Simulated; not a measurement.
# CrCoPt2: one candidate structure, part 3 of 4

Where does CrCoPt2 go from the start given, structure reported for this formula (P4/mmm, No. 123)?

DFT PBEsol, scalar-relativistic, plane waves, PAW. Earlier steps stand in the parts before.

### Step 5. Relaxing cell and atoms

The input, input.yaml:

```yaml
crystal:
  lattice:
    - [3.794330602, 0.0, 0.0]
    - [0.0, 3.794330602, 0.0]
    - [0.0, 0.0, 3.6728772745]
  atoms:
    - { symbol: Cr, position: [0.0, 0.0, 0.0], spin: 2.74 }
    - { symbol: Co, position: [0.5, 0.5, 0.0], spin: -1.49 }
    - { symbol: Pt, position: [0.0, 0.5, 0.5] }
    - { symbol: Pt, position: [0.5, 0.0, 0.5] }
basis:
  ecutwfc: 420
kpoints:
  mp_grid: { grid: [12, 12, 12] }
hamiltonian:
  xc: pbesol
scf:
  occupations: { method: gaussian, width: 0.1 }
output:
  forces: true
  stress: true
  eigenvalues: true
  populations: true
magnetization:
  spin_polarized: true
relax:
  adjacent_minimum: "off"
  f_tol: 0.01
  max_steps: 80
  cell: { stress_tol: 0.05 }
```

On the command line:

```sh
$ dft run input.yaml --threads 1 --pin off --max-ram 2560MiB --backend cpu --events-out ev --progress --plain --runs-dir out
```

What it wrote:

```text
Warning: RAYON_NUM_THREADS=1 ignored (pool sized by the plan → 1); use --threads N
Engine: dft, aarch64-unknown-linux-gnu
Pseudopotentials: kind: paw
Pseudopotential: Cr, paw, valence charge 14, recommended cutoff 420 eV (normal), Cr.paw
Pseudopotential: Co, paw, valence charge 17, recommended cutoff 420 eV (normal), Co.paw
Pseudopotential: Pt, paw, valence charge 18, recommended cutoff 420 eV (normal), Pt.paw
Functional definition: PBEsol
  exchange = pbesol_x
  correlation = pbesol_c
Crystal: 4 atoms, lattice volume = 52.878 Å³
Basis set: ecut = 420 eV, 1021 PW (Γ), exchange–correlation on 54×54×50 points (8 copies of the dense FFT grid, shifted against one another)
Bands: 43, of which v1, the nominal top of the filled ones, is band 34 counted from 1 (33 counted from 0)
Symmetry: 16 space group operations
Space group: P4/mmm (ITA 123), of the structure as read, at distance tolerance 3.8e-5 Å
Magnetic group: BNS 123.339 (UNI 999), of the structure as read, at distance tolerance 3.8e-5 Å
k-points: 196 of 1728
Non-local potential: Cr, projectors of the file, l = 0: 3, l = 1: 2, l = 2: 3, l = 3: 1
Non-local potential: Co, projectors of the file, l = 0: 3, l = 1: 2, l = 2: 3, l = 3: 1
Non-local potential: Pt, projectors of the file, l = 0: 3, l = 1: 2, l = 2: 2, l = 3: 1
PAW form: soft (Blöchl's): semilocal exchange-correlation on the pseudo side does not see the compensation charge
PAW frozen core: Cr, regenerated for the run's functional, and the local potential with it (the file was generated under x = pbe(κ = 0.804, μ = 0.2195149727645171), c = pbe(β = 0.06672455060314922))
PAW frozen core: Co, regenerated for the run's functional, and the local potential with it (the file was generated under x = pbe(κ = 0.804, μ = 0.2195149727645171), c = pbe(β = 0.06672455060314922))
PAW frozen core: Pt, regenerated for the run's functional, and the local potential with it (the file was generated under x = pbe(κ = 0.804, μ = 0.2195149727645171), c = pbe(β = 0.06672455060314922))
PAW one-centre angular grid: Cr, 590 points (default); XC on 64 Gauss nodes
PAW one-centre angular grid: Co, 590 points (default); XC on 64 Gauss nodes
PAW one-centre angular grid: Pt, 590 points (default); XC on 64 Gauss nodes
Initial density: superposition of atomic densities (chi_scale 0.1, normalization cell)
Starting moments: Σ|m| = 4.23 μB on 2 of 4 sites
Initial wavefunctions: pseudopotential atomic-orbital guess
Functional: x = pbesol(κ = 0.804, μ = 0.12345679012345678), c = pbesol(β = 0.046)
SCF iter   1: F=—  HF=-33212.180276 eV  |F-HF|=—  |Δ(HF+E_count)|=         —  Δρ=8.13e-2 (↑8.13e-2 ↓6.25e-2)  dr2=1.20e1  dr2_m=8.84e-2  M=0.980 μB ∫|m|=3.810 μB  β_m=0.30  ethr=3.10e-3  ⟨swp⟩=5.6  Hψ=54033  notcnv=0  defer=55
Mixer restart at iter 1: flushing history
preconditioner: auto → Kerker (q_TF=auto, 2.838 Å⁻¹)  [metal: Δε(μ)=0.001 eV  Ē_g=7.848 eV  σ=0.100 eV  W_gap=0.01  n_scr=18 (ndim 8)  ℏωp=30.2 eV  f_vac=0.000  D(μ)=3.36/eV (n_scr^D=30)]
spin=Collinear: Kerker preconditioning applied to the charge; magnetization (m = ρ↑ − ρ↓) channel mixes plain (no charge-response kernel on spin).
SCF iter   2: F=—  HF=-33210.949659 eV  |F-HF|=—  |Δ(HF+E_count)|=    1.23e0  Δρ=4.74e-2 (↑4.74e-2 ↓4.13e-2)  dr2=5.09e0  dr2_m=2.43e-2  M=1.041 μB ∫|m|=3.886 μB  β_m=0.52  ethr=3.10e-3  ⟨swp⟩=2.1  Hψ=30730  notcnv=0  defer=1065
SCF iter   3: F=—  HF=-33210.541929 eV  |F-HF|=—  |Δ(HF+E_count)|=   4.08e-1  Δρ=1.34e-2 (↑1.26e-2 ↓1.34e-2)  dr2=3.76e-1  dr2_m=2.54e-2  M=1.128 μB ∫|m|=3.986 μB  β_m=0.71  ethr=3.10e-3  ⟨swp⟩=2.5  Hψ=28826  notcnv=0  defer=1065
SCF iter   4: F=—  HF=-33210.464163 eV  |F-HF|=—  |Δ(HF+E_count)|=   7.78e-2  Δρ=1.18e-2 (↑1.18e-2 ↓4.06e-3)  dr2=9.37e-2  dr2_m=1.15e-2  M=1.153 μB ∫|m|=4.075 μB  β_m=0.67  ethr=5.62e-4  ⟨swp⟩=2.1  Hψ=24401  notcnv=0  defer=1103
SCF iter   5: F=—  HF=-33210.493992 eV  |F-HF|=—  |Δ(HF+E_count)|=         —  Δρ=1.38e-2 (↑1.38e-2 ↓2.96e-3)  dr2=5.66e-2  dr2_m=3.11e-2  M=1.156 μB ∫|m|=4.270 μB  β_m=0.67  ethr=1.40e-4  ⟨swp⟩=2.0  Hψ=27568  notcnv=0  defer=1103
Mixer restart at iter 5: flushing history
SCF iter   6: F=—  HF=-33210.515227 eV  |F-HF|=—  |Δ(HF+E_count)|=   2.12e-2  Δρ=3.79e-3 (↑3.79e-3 ↓3.71e-3)  dr2=3.76e-3  dr2_m=6.00e-3  M=1.149 μB ∫|m|=4.280 μB  β_m=0.80  ethr=8.45e-5  ⟨swp⟩=2.0  Hψ=31973  notcnv=0  defer=1103
SCF iter   7: F=—  HF=-33210.514622 eV  |F-HF|=—  |Δ(HF+E_count)|=   6.05e-4  Δρ=6.38e-3 (↑6.38e-3 ↓2.54e-3)  dr2=3.28e-2  dr2_m=2.01e-3  M=1.144 μB ∫|m|=4.323 μB  β_m=0.80  ethr=5.62e-6  ⟨swp⟩=2.0  Hψ=34626  notcnv=0  defer=1082
SCF iter   8: F=—  HF=-33210.510367 eV  |F-HF|=—  |Δ(HF+E_count)|=   4.25e-3  Δρ=2.12e-3 (↑2.12e-3 ↓1.74e-3)  dr2=3.39e-3  dr2_m=6.14e-5  M=1.146 μB ∫|m|=4.306 μB  β_m=0.77  ethr=5.62e-6  ⟨swp⟩=2.3  Hψ=31950  notcnv=0  defer=1078
SCF iter   9: F=—  HF=-33210.511207 eV  |F-HF|=—  |Δ(HF+E_count)|=   8.40e-4  Δρ=1.94e-3 (↑1.94e-3 ↓5.51e-4)  dr2=2.15e-3  dr2_m=2.74e-4  M=1.146 μB ∫|m|=4.293 μB  β_m=0.85  ethr=5.06e-6  ⟨swp⟩=2.0  Hψ=30738  notcnv=0  defer=1075
SCF iter  10: F=—  HF=-33210.511559 eV  |F-HF|=—  |Δ(HF+E_count)|=   3.52e-4  Δρ=5.06e-4 (↑5.06e-4 ↓3.63e-4)  dr2=2.81e-4  dr2_m=4.10e-6  M=1.147 μB ∫|m|=4.296 μB  β_m=0.90  ethr=3.20e-6  ⟨swp⟩=2.0  Hψ=19855  notcnv=0  defer=1075
SCF iter  11: F=—  HF=-33210.511541 eV  |F-HF|=—  |Δ(HF+E_count)|=   1.82e-5  Δρ=8.43e-5 (↑8.43e-5 ↓3.47e-5)  dr2=4.36e-6  dr2_m=9.07e-7  M=1.147 μB ∫|m|=4.297 μB  β_m=0.95  ethr=4.19e-7  ⟨swp⟩=2.0  Hψ=23687  notcnv=0  defer=1075
SCF iter  12: F=—  HF=-33210.511540 eV  |F-HF|=—  |Δ(HF+E_count)|=   1.02e-6  Δρ=2.23e-5 (↑2.23e-5 ↓1.01e-5)  dr2=7.64e-7  dr2_m=4.16e-8  M=1.147 μB ∫|m|=4.298 μB  β_m=0.96  ethr=6.51e-9  ⟨swp⟩=2.0  Hψ=21683  notcnv=0  defer=1075
SCF iter  13: F=—  HF=-33210.511540 eV  |F-HF|=—  |Δ(HF+E_count)|=   6.41e-8  Δρ=9.97e-6 (↑9.97e-6 ↓6.57e-6)  dr2=7.70e-8  dr2_m=1.64e-8  M=1.147 μB ∫|m|=4.298 μB  β_m=0.98  ethr=1.14e-9  ⟨swp⟩=1.8  Hψ=18807  notcnv=0  defer=1075
SCF iter  14: F=-33210.511540 eV  HF=-33210.511540 eV  |F-HF|=6.09e-8  |Δ(HF+E_count)|=   1.21e-8  Δρ=7.65e-6 (↑7.65e-6 ↓4.22e-6)  dr2=6.61e-8  dr2_m=1.52e-9  M=1.147 μB ∫|m|=4.298 μB  ethr=1.15e-10  ⟨swp⟩=8.0  Hψ=62725  notcnv=0
SCF 1 converged in 14 iterations: F = -33210.511540 eV  dr2 = 6.61e-8
relax step   1: F+E_penalty+E_count = -33210.51153953 eV  Δ(F+E_penalty+E_count) = +0.000e0 eV  max|allowed force component| = 3.537e-28 eV/Å  Δτ_max = 0.0000 Å  P = -0.063 GPa  Ω = 52.878 Å³  (14 SCF iters, dr2 threshold 1.00e-7 eV, accepted)
[... 18 lines left out ...]
relax step   2: F+E_penalty+E_count = -33210.51214032 eV  Δ(F+E_penalty+E_count) = -6.008e-4 eV  max|allowed force component| = 2.554e-29 eV/Å  Δτ_max = 0.0000 Å  P = +0.050 GPa  Ω = 52.851 Å³  energy of the carried Pulay correction = +2.469e-5 eV  (9 SCF iters, dr2 threshold 4.00e-7 eV, accepted)
[... 13 lines left out ...]
relax step   3: F+E_penalty+E_count = -33210.51214742 eV  Δ(F+E_penalty+E_count) = -7.104e-6 eV  max|allowed force component| = 1.109e-29 eV/Å  Δτ_max = 0.0000 Å  P = -0.009 GPa  Ω = 52.864 Å³  energy of the carried Pulay correction = +1.542e-5 eV  (8 SCF iters, dr2 threshold 2.85e-8 eV, accepted)
[... 14 lines left out ...]
relax step   4: F+E_penalty+E_count = -33210.51212777 eV  Δ(F+E_penalty+E_count) = +1.965e-5 eV  max|allowed force component| = 8.875e-30 eV/Å  Δτ_max = 0.0000 Å  P = -0.009 GPa  Ω = 52.864 Å³  stress off target by 1.04e-2 GPa  SCF on the basis re-selected at this cell (its energy is not comparable with the rows above)  (9 SCF iters)
basis re-selected at this cell: Δ(F+E_penalty+E_count) = +1.965e-5 eV, ΔP = +0.000 GPa vs the last step (what re-selecting the basis moved, of the pressure what is left beyond the Pulay correction that the steps carried, after the strain that the cell walked since its last selection, with what the two solves' SCF thresholds leave and, on support functions, any second-order correction that the steps lacked; it is no measure of the basis error at this ecutwfc). This SCF's stress stands 1.04e-2 GPa from its target on what of the cell is left free (relax.cell.stress_tol is 5.00e-2 GPa) and its largest allowed force component is 8.87e-30 eV/Å (relax.f_tol is 1.00e-2 eV/Å): within both
SCF converged after 9 iterations
Magnetization: 1.1513 μB (34.0757 up, 32.9243 down)
Absolute magnetization: 4.2863 μB (∫|ρ↑−ρ↓|, with the PAW one-centre terms)
Spin contamination: 1.3509 ħ² per cell (⟨S²⟩ above its minimum at these occupations)
Per-site moments (μB) at R_I (Å): [(2.4847117772681253, 1.089898337723654), (-1.3105973870085985, 1.089898337723654), (-0.1170650787285776, 1.089898337723654), (-0.11706507872857722, 1.089898337723654)]
Free energy (F): -33210.512128 eV
Harris-Foulkes:  -33210.512128 eV  (|F-HF|=3.64e-11)
Internal energy: -33210.493574 eV  (E = F + TS)
E sigma→0 (E₀):  -33210.502851 eV
Entropy (-TS):   -0.018553 eV (-4.638 meV/atom)
Fermi energy:    21.668258 eV
--- Per-component energies (eV) ---
  E_band       = -647.387586
  E_kinetic    = 2072.942646
  E_local      = -7051.187701  (includes V_loc(G=0)·N_el)
  E_nonlocal   = 943.479274
  E_hartree    = 2843.538368
  E_xc         = -818.452970
  E_vxc        = -988.737626  (∫ρ·V_xc dr)
  E_paw        = -21284.201503  (= ΣΔE_a)
  E_vpaw       = -1310.961439  (= ΣTr[D̂ρ^β])
  E_aug_tail   = 0.000732  (compensation charges beyond the density's cutoff)
  E_ewald      = -9917.534802
  E_core_change = 0.922381  (= ΣΔE_core)
  E_smearing   = -0.018553  (= −TS)
  E_closure    = -0.000000  (closes the sum)
  Σ components = -33210.512128   (vs F -33210.512128, Δ=0.00e0)
--- Forces (eV/Å), atoms counted from 1 ---
  atom   1  Cr     0.00000000    -0.00000000     0.00000000
  atom   2  Co     0.00000000     0.00000000     0.00000000
  atom   3  Pt     0.00000000     0.00000000     0.00000000
  atom   4  Pt     0.00000000    -0.00000000     0.00000000
  max |Σ_I F_I| component: 1.83e-29 eV/Å
--- Stress (GPa, compression-positive) ---
       -0.010446       0.000000       0.000000
        0.000000      -0.010446      -0.000000
        0.000000      -0.000000      -0.004741
  P = ⅓ Tr σ = -0.0085 GPa (-0.085 kbar)
--- Band table (eV; the first three rows and the last of 392) ---
  k-point 0 ↑: bands = ["-77.4065", "-77.3697", "-72.2834", "-51.1027", "-35.7474", "-35.7474", "-35.7087", "-31.7415", "-31.7415", "-31.5568", "-31.4859", "-31.4086", "-31.4086", "-22.5673", "-22.5574", "-22.5574", "11.5449", "14.2135", "14.9957", "15.0295", "15.7260", "15.7260", "15.8075", "18.5631", "18.5631", "19.6385", "20.3232", "20.9904", "21.9856", "22.0477", "22.0797", "22.2559", "22.3757", "22.4826", "22.4826", "22.6089", "22.6089", "23.2356", "23.2356", "23.8288", "30.0798", "31.9823", "33.0537"]
[... 3 lines left out ...]
--- Relaxed structure (3 steps of the walk, 3 accepted, 1 SCFs on fresh bases) ---
  F+E_penalty+E_count = -33210.51212777 eV   max|allowed force component| = 8.875e-30 eV/Å   (the final SCF, on the basis selected at the relaxed cell)
  cell:  # Å, volume = 52.8641 Å³
    - [3.787659902553846, 3.893857599683988e-34, 1.4601965998814955e-33]
    - [3.893857599683988e-34, 3.787659902553846, 1.8860872748469318e-34]
    - [1.5076873987184984e-33, 1.825715209385682e-34, 3.6848400677758733]
  atoms:
    - { symbol: Cr, position: [-9.467574423323564e-36, -3.088734195043715e-36, -9.217361423624088e-37] }
    - { symbol: Co, position: [0.5, 0.5, -1.0241512692917226e-37] }
    - { symbol: Pt, position: [7.878285915743377e-36, 0.5, 0.5] }
    - { symbol: Pt, position: [0.5, 3.810574784256452e-37, 0.5] }
--- Löwdin populations: 4 sites ---
  site symbol       q [e]    m [muB]
     0     Cr     13.9115     2.6827
     1     Co     16.6673    -1.2988
     2     Pt     17.8751    -0.1356
     3     Pt     17.8751    -0.1356
  spilling = 0.010013 (of n_electrons = 67.000000)
```

Wall time 5.2 min (1 thread of Arm Neoverse V1, shared host); peak memory 0.87 GiB.

Step by step:

| step | E - E(step 1) (eV/cell) | largest force component (eV/Å) | pressure (GPa) | volume (Å³) |
| --- | --- | --- | --- | --- |
| 1 | 0.0000 | 0.0000 | -0.06 | 52.88 |
| 2 | -0.0006 | 0.0000 | 0.05 | 52.85 |
| 3 | -0.0006 | 0.0000 | -0.01 | 52.86 |
| 4 | -0.0006 | 0.0000 | -0.01 | 52.86 |

Step 1 is the start. Step 4 repeats the geometry before it on a plane-wave basis chosen anew for that cell, so its energy need not be comparable with the rows above.

|  | before | after | change |
| --- | --- | --- | --- |
| a (Å) | 3.794 | 3.788 | -0.2 % |
| b (Å) | 3.794 | 3.788 | -0.2 % |
| c (Å) | 3.673 | 3.685 | +0.3 % |
| volume (Å³/atom) | 13.22 | 13.22 | 0.0 % |
| shortest distance (Å) | 2.640 | 2.642 | +0.1 % |
| space group (0.01 Å) | P4/mmm | P4/mmm | same |

Forces and stress were held to the start's 16 operations: a distortion of lower symmetry was not tested.

Per atom:

```tsv
atom	moment in the atom's sphere (μB)	Löwdin electrons
Cr1	2.48	13.91
Co2	-1.31	16.67
Pt3	-0.12	17.88
Pt4	-0.12	17.88
```

The Löwdin counts miss 0.67 of the 67 electrons, which the atomic orbitals do not span, so they are no charges.

(Continued in part 4 of 4.)
